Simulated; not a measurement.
What does this script print? It uses the DFT code, driven from Python.

`input.yaml`
```yaml
crystal:
  lattice:
    - [4.603383, -3.345024, 0.0]
    - [4.603383, 3.345024, 0.0]
    - [-2.195341, 0.0, 6.188172]
  atoms:
    - { symbol: Mg, position: [0.655671, 0.861462, 0.837918] }
    - { symbol: Mg, position: [0.138538, 0.344329, 0.662082] }
    - { symbol: Mg, position: [0.344329, 0.138538, 0.162082] }
    - { symbol: Mg, position: [0.861462, 0.655671, 0.337918] }
    - { symbol: B, position: [0.884729, 0.115271, 0.25] }
    - { symbol: B, position: [0.115271, 0.884729, 0.75] }
    - { symbol: Br, position: [0.369237, 0.630763, 0.25] }
    - { symbol: Br, position: [0.630763, 0.369237, 0.75] }
    - { symbol: "N", position: [0.731099, 0.958681, 0.180379] }
    - { symbol: "N", position: [0.041319, 0.268901, 0.319621] }
    - { symbol: "N", position: [0.268901, 0.041319, 0.819621] }
    - { symbol: "N", position: [0.958681, 0.731099, 0.680379] }
kpoints:
  mp_grid: { grid: [3, 3, 3] }
hamiltonian:
  xc: lda
scf:
  occupations: { method: fixed }
output:
  stress: true
  eigenvalues: true
```

The script, `convert_mg2bbrn2.py`:
```python
'''Turn an input file for Mg2BBrN2 into a chain of calls.'''

import dft

model = dft.Calculation.from_yaml('input.yaml')
print(model.to_python())
```

Running `python convert_mg2bbrn2.py` prints:
```text
(
    az.Lattice.of(((4.603383, -3.345024, 0.0), (4.603383, 3.345024, 0.0), (-2.195341, 0.0, 6.188172)))
    .atom("Mg", (0.655671, 0.861462, 0.837918))
    .atom("Mg", (0.138538, 0.344329, 0.662082))
    .atom("Mg", (0.344329, 0.138538, 0.162082))
    .atom("Mg", (0.861462, 0.655671, 0.337918))
    .atom("B", (0.884729, 0.115271, 0.25))
    .atom("B", (0.115271, 0.884729, 0.75))
    .atom("Br", (0.369237, 0.630763, 0.25))
    .atom("Br", (0.630763, 0.369237, 0.75))
    .atom("N", (0.731099, 0.958681, 0.180379))
    .atom("N", (0.041319, 0.268901, 0.319621))
    .atom("N", (0.268901, 0.041319, 0.819621))
    .atom("N", (0.958681, 0.731099, 0.680379))
    .calculation()
    .kpoints(3, 3, 3)
    .functional("lda")
    .occupations(method="fixed")
    .stress()
    .band_table(publish=True)
)
```

The input is only written out: it wasn't run, and its settings aren't tested. The structure comes from a database and needn't be a stable phase.

Timing: the run behind this (12 atoms in its input) took 0.4 s on one thread of Arm Neoverse V1. The host was shared, and the program was a development build.
